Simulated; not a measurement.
# TaN: response to strain

TaN is deformed so: zz strain of +1 %. What stress and forces result, by LAPW, PAW and all-electron datasets made for the crystal?

Computed with an electronic-structure code (DFT PBE, scalar-relativistic, unless a step's input says otherwise).

### 1 The system as given

Symmetry: P6_3/mmc, No. 194, hexagonal system. Conventional cell: a = 3.048 Å, b = 3.048 Å, c = 4.918 Å, α = 90.00°, β = 90.00°, γ = 120.00°. Ta (site symmetry -3m) is surrounded by 6 N at 2.15 Å and 2 Ta at 2.46 Å. N (site symmetry -6m2) is surrounded by 6 Ta at 2.15 Å.

As a file:

```cif
data_structure
_symmetry_space_group_name_H-M 'P 1'
_symmetry_Int_Tables_number 1
_cell_length_a 3.0480
_cell_length_b 3.0480
_cell_length_c 4.9180
_cell_angle_alpha 90.000
_cell_angle_beta 90.000
_cell_angle_gamma 120.000
_cell_volume 39.57
loop_
_atom_site_label
_atom_site_type_symbol
_atom_site_fract_x
_atom_site_fract_y
_atom_site_fract_z
_atom_site_occupancy
Ta1 Ta 0.00000 0.00000 0.00000 1
Ta2 Ta 0.00000 0.00000 0.50000 1
N1 N 0.33333 0.66667 0.25000 1
N2 N 0.66667 0.33333 0.75000 1
```

Atoms are numbered in the order of the input: Ta1, Ta2, N3, N4.

### 2 The deformed structure

Space group P6_3/mmc before, P6_3/mmc after.

### 3 LAPW, all electrons

File input.yaml:

```yaml
crystal:
  lattice:
    - [3.0480019786, 0.0, 0.0]
    - [-1.5240009893, 2.6396471442, 0.0]
    - [0.0, 0.0, 4.96718]
  atoms:
    - { symbol: Ta, position: [0.0, 0.0, 0.0] }
    - { symbol: Ta, position: [0.0, 0.0, 0.5] }
    - { symbol: "N", position: [0.3333333333, 0.6666666667, 0.25] }
    - { symbol: "N", position: [0.6666666667, 0.3333333333, 0.75] }
kpoints:
  mp_grid: { grid: [9, 9, 5] }
  band_path:
    path:
      - [0.0, 0.0, 0.0]
      - [0.5, 0.0, 0.0]
      - [0.3333333333, 0.3333333333, 0.0]
      - [0.0, 0.0, 0.0]
      - [0.0, 0.0, 0.5]
      - [0.5, 0.0, 0.5]
      - [0.3333333333, 0.3333333333, 0.5]
      - [0.0, 0.0, 0.5]
      - [0.5, 0.0, 0.5]
    npoints: 5
scf:
  occupations: { method: fermi_dirac, width: 0.01 }
hamiltonian:
  xc: pbe
  pseudopotentials: { kind: all_electron, lapw: { basis_error: 0.0005 } }
output:
  forces: true
  stress: true
  eigenvalues: true
```

Command:

```bash
dft run input.yaml --threads 1 --pin off --max-ram 4096MiB --backend cpu --events-out ev --progress --plain --runs-dir out
```

The program printed, cut to the lines that bear on the results:

```text
LAPW: plane waves up to 10.356 Å⁻¹, error target 5.0e-4 eV per atom; small_component_spin mean_spin; N in spheres of 0.912 Å, 7 of its electrons in bands, Dirac shells []; Ta in spheres of 1.242 Å, 45 of its electrons in bands, Dirac shells []
[...]
Pseudopotentials: kind: all_electron
Pseudopotential: Ta, LAPW, valence charge 45, Koelling and Harmon's equation, gaussian nucleus
Pseudopotential: N, LAPW, valence charge 7, Koelling and Harmon's equation, gaussian nucleus
Functional definition: PBE
[...]
Crystal: 4 atoms, lattice volume = 39.964 Å³
Basis set: ecut = 408.6003838365118 eV, 713 PW (Γ), exchange–correlation at level 2
Bands: 63, of which v1, the nominal top of the filled ones, is band 52 counted from 1 (51 counted from 0)
Symmetry: 24 space group operations
Space group: P63/mmc (ITA 194), of the structure as read, at distance tolerance 3.4e-5 Å
k-points: 36 of 405
[...]
SCF iter   1: F=—  HF=-852122.937108 eV  |F-HF|=—  |Δ(HF+E_count)|=         —  Δρ=1.30e-1  dr2=7.58e0  ethr=7.29e-3  ⟨swp⟩=2.0  Hψ=14315  notcnv=0
[...]
the basis was enlarged: its passes take 1.9 MiB over the memory plan, 1 of 1 planned eigensolver slots
[...]
SCF iter  10: F=-852119.731822 eV  HF=-852119.731822 eV  |F-HF|=8.85e-9  |Δ(HF+E_count)|=   4.40e-7  Δρ=1.18e-5  dr2=5.41e-8  ethr=1.45e-9  ⟨swp⟩=2.0  Hψ=6775  notcnv=0
[...]
NSCF: frozen V_eff on 41 k-points
SCF converged after 10 iterations
Free energy (F): -852119.731822 eV
[...]
E sigma→0 (E₀):  -852119.731056 eV
Entropy (-TS):   -0.001531 eV (-0.383 meV/atom)
Fermi energy:    28.302872 eV
[...]
--- Forces (eV/Å), atoms counted from 1 ---
  atom   1  Ta    -0.00000000     0.00000000     0.00000000
  atom   2  Ta     0.00000000     0.00000000     0.00000000
  atom   3  N      0.00000000    -0.00000000     0.00000000
  atom   4  N      0.00000000     0.00000000     0.00000000
[...]
--- Stress (GPa, compression-positive) ---
       24.656989      -0.000000       0.000000
       -0.000000      24.656989       0.000000
        0.000000       0.000000     108.731980
  P = ⅓ Tr σ = 52.6820 GPa (526.820 kbar)
--- Band table (eV; the first three rows and the last of 36) ---
[...]
```

It took 31 s on 1 thread of Intel Xeon 6975P-C (Granite Rapids), shared host; peak memory 0.59 GiB.

This run gives: pressure 52.68 GPa; no gap.

### 4 PAW with frozen cores

File input.yaml:

```yaml
crystal:
  lattice:
    - [3.0480019786, 0.0, 0.0]
    - [-1.5240009893, 2.6396471442, 0.0]
    - [0.0, 0.0, 4.96718]
  atoms:
    - { symbol: Ta, position: [0.0, 0.0, 0.0] }
    - { symbol: Ta, position: [0.0, 0.0, 0.5] }
    - { symbol: "N", position: [0.3333333333, 0.6666666667, 0.25] }
    - { symbol: "N", position: [0.6666666667, 0.3333333333, 0.75] }
kpoints:
  mp_grid: { grid: [9, 9, 5] }
scf:
  occupations: { method: fermi_dirac, width: 0.01 }
hamiltonian:
  xc: pbe
  pseudopotentials: { kind: paw }
output:
  forces: true
  stress: true
  eigenvalues: true
  efg: { contact_densities: true }
```

Command:

```bash
dft run input.yaml --threads 1 --pin off --max-ram 4096MiB --backend cpu --events-out ev --progress --plain --runs-dir out
```

The program printed, cut to the lines that bear on the results:

```text
Ta: output.efg is read without spin–orbit coupling, which moves field gradients at and beside such atoms by some per cent and up to a factor of two; PAW files take it under magnetization.noncollinear and magnetization.spin_orbit
[...]
Pseudopotentials: kind: paw
Pseudopotential: Ta, paw, valence charge 13, recommended cutoff 420 eV (normal)
Pseudopotential: N, paw, valence charge 5, recommended cutoff 420 eV (normal)
Functional definition: PBE
[...]
Crystal: 4 atoms, lattice volume = 39.964 Å³
Basis set: ecut = 420 eV, 785 PW (Γ), exchange–correlation on 48×48×72 points (8 copies of the dense FFT grid, shifted against one another)
Bands: 22, of which v1, the nominal top of the filled ones, is band 18 counted from 1 (17 counted from 0)
Symmetry: 24 space group operations
Space group: P63/mmc (ITA 194), of the structure as read, at distance tolerance 3.4e-5 Å
k-points: 36 of 405
[...]
--- Stress (GPa, compression-positive) ---
       24.973634       0.000000       0.000000
       -0.000000      24.973634       0.000000
        0.000000       0.000000     109.306756
  P = ⅓ Tr σ = 53.0847 GPa (530.847 kbar)
--- PAW observables at the nuclei: V_zz in 10²¹ V/m², potentials from the cell's mean, atoms counted from 1 ---
  atom   1  Ta V_zz =   -21.163283   η = 0.0000   by run symmetry: allowed
            electrostatic potential = -14504.178133 V   contact ρ = 8154449.997097 e/Å³
  atom   2  Ta V_zz =   -21.163283   η = 0.0000   by run symmetry: allowed
            electrostatic potential = -14504.178133 V   contact ρ = 8154449.997097 e/Å³
  atom   3  N  V_zz =    +0.372094   η = 0.0000   by run symmetry: allowed
            electrostatic potential = -531.881442 V   contact ρ = 1413.827200 e/Å³
  atom   4  N  V_zz =    +0.372094   η = 0.0000   by run symmetry: allowed
            electrostatic potential = -531.881442 V   contact ρ = 1413.827200 e/Å³
--- Band table (eV; the first three rows and the last of 36) ---
[... band rows left out ...]
[...]
```

Run time: 1.9 s. Hardware: 1 thread of Intel Xeon 6975P-C (Granite Rapids), shared host; peak memory 0.4 GiB.

Result: pressure 53.08 GPa; no gap; Vzz Ta1 -21.16 (η = 0.00), N3 0.37 (η = 0.00) (10²¹ V/m²).

### 5 All-electron PAW on datasets made for the crystal

input.yaml: that of step 4 with these lines changed.

```diff
@@ -16,3 +16,3 @@
   xc: pbe
-  pseudopotentials: { kind: paw }
+  pseudopotentials: { kind: all_electron, datasets: crystal }
 output:
```

Command:

```bash
dft run input.yaml --threads 1 --pin off --max-ram 4096MiB --backend cpu --events-out ev --progress --plain --runs-dir out
```

The program printed, cut to the lines that bear on the results:

```text
[...]
band count auto-derived: 43 (N_el = 64.0; filled up to band 32; 39 by the electrons, moments and atoms)
Ta: output.efg is read without spin–orbit coupling, which moves field gradients at and beside such atoms by some per cent and up to a factor of two; PAW files take it under magnetization.noncollinear and magnetization.spin_orbit
[...]
Pseudopotentials: kind: all_electron
Pseudopotential: Ta, paw, valence charge 27, recommended cutoff 500 eV (normal), Koelling and Harmon's equation, gaussian nucleus
Pseudopotential: N, paw, valence charge 5, recommended cutoff 500 eV (normal), Koelling and Harmon's equation, gaussian nucleus
Functional definition: PBE
[...]
Crystal: 4 atoms, lattice volume = 39.964 Å³
Basis set: ecut = 500 eV, 1015 PW (Γ), exchange–correlation on 48×48×80 points (8 copies of the dense FFT grid, shifted against one another)
[...]
--- Stress (GPa, compression-positive) ---
       24.657569      -0.000000       0.000000
        0.000000      24.657569       0.000000
        0.000000       0.000000     108.733882
  P = ⅓ Tr σ = 52.6830 GPa (526.830 kbar)
--- PAW observables at the nuclei: V_zz in 10²¹ V/m², potentials from the cell's mean, atoms counted from 1 ---
  atom   1  Ta V_zz =   -20.671996   η = 0.0000   by run symmetry: allowed
            electrostatic potential = -14503.570023 V   contact ρ = 8150589.491527 e/Å³
  atom   2  Ta V_zz =   -20.671996   η = 0.0000   by run symmetry: allowed
            electrostatic potential = -14503.570023 V   contact ρ = 8150589.491527 e/Å³
  atom   3  N  V_zz =    +0.361179   η = 0.0000   by run symmetry: allowed
            electrostatic potential = -531.890912 V   contact ρ = 1414.093022 e/Å³
  atom   4  N  V_zz =    +0.361179   η = 0.0000   by run symmetry: allowed
            electrostatic potential = -531.890912 V   contact ρ = 1414.093022 e/Å³
--- Band table (eV; the first three rows and the last of 36) ---
[...]
```

It took 12 s on 1 thread of Intel Xeon 6975P-C (Granite Rapids), shared host; peak memory 0.76 GiB.

In short: pressure 52.68 GPa; no gap; Vzz Ta1 -20.67 (η = 0.00), N3 0.36 (η = 0.00) (10²¹ V/m²).

### 6 Side by side

Stress (GPa, compression positive):

```csv
method,xx,yy,zz,yz,xz,xy
LAPW,24.66,24.66,108.73,0.00,0.00,0.00
PAW,24.97,24.97,109.31,0.00,0.00,0.00
crystal datasets,24.66,24.66,108.73,0.00,0.00,0.00
```

| method | pressure (GPa) | Vzz Ta1 (10²¹ V/m²) | Vzz N3 (10²¹ V/m²) | SCF cycles, all passes |
| --- | --- | --- | --- | --- |
| LAPW | 52.68 | – | – | 10 |
| PAW | 53.08 | -21.16 | 0.37 | 6 |
| crystal datasets | 52.68 | -20.67 | 0.36 | 10 |

### 7 What came out

| quantity | value |
| --- | --- |
| pressure | LAPW 52.68, PAW 53.08, crystal datasets 52.68 GPa |
| largest shear or deviatoric stress (LAPW) | 56.05 GPa |

What this shows: The largest part of the stress beyond the pressure is 56.05 GPa in size, in the zz component; the atoms are carried along and not relaxed. No run of the undeformed cell stands beside it, so the pressure holds what the given cell had before the change. PAW: stress within 0.57 GPa of LAPW. Crystal datasets: stress within 0.01 GPa of LAPW. Spin-orbit coupling is left out, though the cell holds Ta; in elements this heavy it can shift bands and gaps by tenths of an eV.
